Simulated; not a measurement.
**TePd: biaxial against axial strain**

This session takes TePd and sets out to map the energy over biaxial and axial strain.

Computed with an electronic-structure code (DFT PBE, scalar-relativistic, plane waves, PAW, unless a step's input says otherwise).

1 further run of the same task is left out (set aside as unsound or not needed).

### 1 The structure to begin with

It takes space group P6_3/mmc (No. 194, hexagonal). Conventional cell: a = 4.152 Å, b = 4.152 Å, c = 5.672 Å, α = 90.00°, β = 90.00°, γ = 120.00°. Te (site symmetry -6m2) has 6 Pd at 2.79 Å as nearest neighbours. Around Pd (site symmetry -3m) lie 6 Te at 2.79 Å and 2 Pd at 2.84 Å.

Coordinates:

```xyz
4
Lattice="4.1521 0.0000 0.0000 -2.0760 3.5958 0.0000 0.0000 0.0000 5.6719" Properties=species:S:1:pos:R:3 pbc="T T T"
Te    0.0000    2.3972    1.4180
Te    2.0760    1.1986    4.2539
Pd    0.0000    0.0000    0.0000
Pd    0.0000    0.0000    2.8359
```

The structure comes from the Crystallography Open Database.

### 2 A first look at the start

input.yaml

```yaml
crystal:
  lattice:
    - [4.1520982337, 0.0, 0.0]
    - [-2.0760491169, 3.5958225494, 0.0]
    - [0.0, 0.0, 5.6719]
  atoms:
    - { symbol: Te, position: [0.3333333333, 0.6666666667, 0.25] }
    - { symbol: Te, position: [0.6666666667, 0.3333333333, 0.75] }
    - { symbol: Pd, position: [0.0, 0.0, 0.0] }
    - { symbol: Pd, position: [0.0, 0.0, 0.5] }
basis:
  ecutwfc: 420
kpoints:
  mp_grid: { grid: [6, 6, 4] }
hamiltonian:
  xc: pbe
scf:
  occupations: { method: gaussian, width: 0.1 }
output:
  forces: true
  stress: true
  eigenvalues: true
```

Launch:

```bash
$ dft run input.yaml --threads 1 --pin off --max-ram 1228MiB --backend cpu --events-out ev --progress --plain --runs-dir out
```

The program printed (excerpt; [...] marks lines left out):

```text
[...]
SCF converged after 6 iterations
Free energy (F): -27906.948047 eV
[...]
E sigma→0 (E₀):  -27906.936420 eV
Entropy (-TS):   -0.023255 eV (-5.814 meV/atom)
Fermi energy:    14.914887 eV
[...]
--- Forces (eV/Å), atoms counted from 1 ---
  atom   1  Te    -0.00000000     0.00000000     0.00000000
  atom   2  Te     0.00000000     0.00000000     0.00000000
  atom   3  Pd     0.00000000     0.00000000    -0.00000000
  atom   4  Pd     0.00000000     0.00000000     0.00000000
[...]
--- Stress (GPa, compression-positive) ---
        4.665890       0.000000       0.000000
        0.000000       4.665890       0.000000
        0.000000       0.000000       4.153300
  P = ⅓ Tr σ = 4.4950 GPa (44.950 kbar)
--- Band table (eV; the first three rows and the last of 21) ---
[...]
```


The cell is taken as given, not relaxed at this level.

### 3 The reference: the undisturbed cell on the scan's mesh

input.yaml, as its differences from that of step 2:

```diff
@@ -13,3 +13,3 @@
 kpoints:
-  mp_grid: { grid: [6, 6, 4] }
+  mp_grid: { grid: [15, 15, 8] }
 hamiltonian:
@@ -17,3 +17,3 @@
 scf:
-  occupations: { method: gaussian, width: 0.1 }
+  occupations: { method: gaussian, width: 0.15 }
 output:
```

Launch:

```bash
$ dft run input.yaml --threads 1 --pin off --max-ram 1228MiB --backend cpu --events-out ev --progress --plain --runs-dir out
```

The program printed (excerpt; [...] marks lines left out):

```text
Warning: RAYON_NUM_THREADS=1 ignored (pool sized by the plan → 1); use --threads N
[...]
Pseudopotentials: kind: paw
Pseudopotential: Te, paw, valence charge 16, recommended cutoff 420 eV (normal), Te.paw
Pseudopotential: Pd, paw, valence charge 18, recommended cutoff 420 eV (normal), Pd.paw
Functional definition: PBE
[...]
Crystal: 4 atoms, lattice volume = 84.683 Å³
Basis set: ecut = 420 eV, 1645 PW (Γ), exchange–correlation on 60×60×80 points (8 copies of the dense FFT grid, shifted against one another)
Bands: 41, of which v1, the nominal top of the filled ones, is band 34 counted from 1 (33 counted from 0)
Symmetry: 24 space group operations
Space group: P63/mmc (ITA 194), of the structure as read, at distance tolerance 4.4e-5 Å
k-points: 135 of 1800
[...]
SCF iter   1: F=—  HF=-27906.981610 eV  |F-HF|=—  |Δ(HF+E_count)|=         —  Δρ=2.69e-3  dr2=4.26e-3  ethr=1.77e-3  ⟨swp⟩=7.0  Hψ=22541  notcnv=0
[...]
SCF iter   6: F=-27906.982094 eV  HF=-27906.982094 eV  |F-HF|=6.55e-11  |Δ(HF+E_count)|=   1.09e-8  Δρ=1.03e-6  dr2=7.96e-10  ethr=7.25e-11  ⟨swp⟩=7.4  Hψ=24696  notcnv=0
[...]
SCF converged after 6 iterations
Free energy (F): -27906.982094 eV
[...]
E sigma→0 (E₀):  -27906.970525 eV
Entropy (-TS):   -0.023138 eV (-5.785 meV/atom)
Fermi energy:    14.968957 eV
[...]
--- Forces (eV/Å), atoms counted from 1 ---
  atom   1  Te    -0.00000000    -0.00000000     0.00000000
  atom   2  Te    -0.00000000     0.00000000     0.00000000
  atom   3  Pd     0.00000000     0.00000000     0.00000000
  atom   4  Pd    -0.00000000     0.00000000     0.00000000
[...]
--- Stress (GPa, compression-positive) ---
        4.728817       0.000000       0.000000
        0.000000       4.728817       0.000000
        0.000000       0.000000       4.225902
  P = ⅓ Tr σ = 4.5612 GPa (45.612 kbar)
--- Band table (eV; the first three rows and the last of 135) ---
[...]
```

Wall time 9.8 s (1 thread of an x86-64 CPU, shared host); peak memory 0.6 GiB.

The reference gives a free energy of -27906.9821 eV, pressure 4.56 GPa, largest force 0.000 eV/Å and gap on the mesh none (metal).

### 4 Next: biaxial against axial strain

The cell is strained by p along both x and y and by q along z, with fractional coordinates fixed.

### 5 p = -0.050, q = -0.050

input.yaml, as its differences from that of step 3:

```diff
@@ -2,5 +2,5 @@
   lattice:
-    - [4.1520982337, 0.0, 0.0]
-    - [-2.0760491169, 3.5958225494, 0.0]
-    - [0.0, 0.0, 5.6719]
+    - [3.944493322, 0.0, 0.0]
+    - [-1.972246661, 3.4160314219, 0.0]
+    - [0.0, 0.0, 5.388305]
   atoms:
```

Launch:

```bash
$ dft run input.yaml --threads 1 --pin off --max-ram 1228MiB --backend cpu --events-out ev --progress --plain --runs-dir out
```

The program printed (excerpt; [...] marks lines left out):

```text
Warning: RAYON_NUM_THREADS=1 ignored (pool sized by the plan → 1); use --threads N
[...]
[... 4 set-up lines as earlier in the session ...]
[...]
Crystal: 4 atoms, lattice volume = 72.605 Å³
Basis set: ecut = 420 eV, 1399 PW (Γ), exchange–correlation on 54×54×80 points (8 copies of the dense FFT grid, shifted against one another)
Bands: 41, of which v1, the nominal top of the filled ones, is band 34 counted from 1 (33 counted from 0)
[... 1 set-up line as earlier in the session ...]
Space group: P63/mmc (ITA 194), of the structure as read, at distance tolerance 4.2e-5 Å
k-points: 135 of 1800
[...]
SCF iter   1: F=—  HF=-27905.759451 eV  |F-HF|=—  |Δ(HF+E_count)|=         —  Δρ=4.01e-3  dr2=5.38e-3  ethr=1.77e-3  ⟨swp⟩=6.9  Hψ=22358  notcnv=0  defer=1
[...]
SCF iter   6: F=-27905.759563 eV  HF=-27905.759563 eV  |F-HF|=2.47e-8  |Δ(HF+E_count)|=   3.88e-7  Δρ=8.01e-6  dr2=5.76e-8  ethr=1.47e-10  ⟨swp⟩=8.8  Hψ=22948  notcnv=0
[...]
SCF converged after 6 iterations
Free energy (F): -27905.759563 eV
[...]
E sigma→0 (E₀):  -27905.750410 eV
Entropy (-TS):   -0.018305 eV (-4.576 meV/atom)
Fermi energy:    18.609787 eV
[...]
--- Forces (eV/Å), atoms counted from 1 ---
  atom   1  Te     0.00000000     0.00000000     0.00000000
  atom   2  Te     0.00000000    -0.00000000     0.00000000
  atom   3  Pd     0.00000000     0.00000000    -0.00000000
  atom   4  Pd     0.00000000     0.00000000     0.00000000
[...]
--- Stress (GPa, compression-positive) ---
       32.061305       0.000000       0.000000
        0.000000      32.061305       0.000000
        0.000000       0.000000      30.853809
  P = ⅓ Tr σ = 31.6588 GPa (316.588 kbar)
--- Band table (eV; the first three rows and the last of 135) ---
[...]
```

It took 8 s on 1 thread of an x86-64 CPU, shared host; peak memory 0.56 GiB.

### 6 Point p = -0.050, q = 0.000

input.yaml, as its differences from that of step 5:

```diff
@@ -4,3 +4,3 @@
     - [-1.972246661, 3.4160314219, 0.0]
-    - [0.0, 0.0, 5.388305]
+    - [0.0, 0.0, 5.6719]
   atoms:
```

Launch:

```bash
$ dft run input.yaml --threads 1 --pin off --max-ram 1228MiB --backend cpu --events-out ev --progress --plain --runs-dir out
```

The program printed (excerpt; [...] marks lines left out):

```text
[...]
SCF converged after 6 iterations
Free energy (F): -27906.319170 eV
[...]
E sigma→0 (E₀):  -27906.308719 eV
Entropy (-TS):   -0.020902 eV (-5.226 meV/atom)
Fermi energy:    17.366590 eV
[...]
--- Forces (eV/Å), atoms counted from 1 ---
  atom   1  Te     0.00000000     0.00000000    -0.00000000
  atom   2  Te    -0.00000000    -0.00000000     0.00000000
  atom   3  Pd    -0.00000000     0.00000000     0.00000000
  atom   4  Pd    -0.00000000    -0.00000000     0.00000000
[...]
--- Stress (GPa, compression-positive) ---
       22.617878      -0.000000       0.000000
       -0.000000      22.617878       0.000000
        0.000000       0.000000      17.010596
  P = ⅓ Tr σ = 20.7488 GPa (207.488 kbar)
--- Band table (eV; the first three rows and the last of 135) ---
[...]
```

Run time: 8.1 s. Hardware: 1 thread of an x86-64 CPU, shared host; peak memory 0.58 GiB.

### 7 Point p = -0.050, q = 0.050

input.yaml, as its differences from that of step 6:

```diff
@@ -4,3 +4,3 @@
     - [-1.972246661, 3.4160314219, 0.0]
-    - [0.0, 0.0, 5.6719]
+    - [0.0, 0.0, 5.955495]
   atoms:
```

Launch:

```bash
$ dft run input.yaml --threads 1 --pin off --max-ram 1228MiB --backend cpu --events-out ev --progress --plain --runs-dir out
```

The program printed (excerpt; [...] marks lines left out):

```text
Warning: RAYON_NUM_THREADS=1 ignored (pool sized by the plan → 1); use --threads N
[...]
[... 4 set-up lines as earlier in the session ...]
[...]
Crystal: 4 atoms, lattice volume = 80.247 Å³
Basis set: ecut = 420 eV, 1567 PW (Γ), exchange–correlation on 54×54×80 points (8 copies of the dense FFT grid, shifted against one another)
Bands: 41, of which v1, the nominal top of the filled ones, is band 34 counted from 1 (33 counted from 0)
[... 1 set-up line as earlier in the session ...]
Space group: P63/mmc (ITA 194), of the structure as read, at distance tolerance 4.3e-5 Å
k-points: 135 of 1800
[...]
SCF iter   1: F=—  HF=-27906.607866 eV  |F-HF|=—  |Δ(HF+E_count)|=         —  Δρ=3.93e-3  dr2=8.82e-3  ethr=1.77e-3  ⟨swp⟩=6.9  Hψ=22457  notcnv=0  defer=1
[...]
SCF iter   7: F=-27906.607063 eV  HF=-27906.607063 eV  |F-HF|=1.56e-9  |Δ(HF+E_count)|=   1.13e-7  Δρ=4.35e-6  dr2=1.90e-8  ethr=1.47e-10  ⟨swp⟩=8.7  Hψ=22190  notcnv=0
[...]
SCF converged after 7 iterations
Free energy (F): -27906.607063 eV
[...]
E sigma→0 (E₀):  -27906.595063 eV
Entropy (-TS):   -0.024000 eV (-6.000 meV/atom)
Fermi energy:    16.229440 eV
[...]
--- Forces (eV/Å), atoms counted from 1 ---
  atom   1  Te    -0.00000000    -0.00000000     0.00000000
  atom   2  Te    -0.00000000     0.00000000     0.00000000
  atom   3  Pd    -0.00000000     0.00000000    -0.00000000
  atom   4  Pd     0.00000000    -0.00000000     0.00000000
[...]
--- Stress (GPa, compression-positive) ---
       15.009596      -0.000000       0.000000
        0.000000      15.009596       0.000000
        0.000000       0.000000       7.724011
  P = ⅓ Tr σ = 12.5811 GPa (125.811 kbar)
--- Band table (eV; the first three rows and the last of 135) ---
[...]
```

Wall time 8.9 s (1 thread of an x86-64 CPU, shared host); peak memory 0.59 GiB.

(Continued in part 2 of 2.)
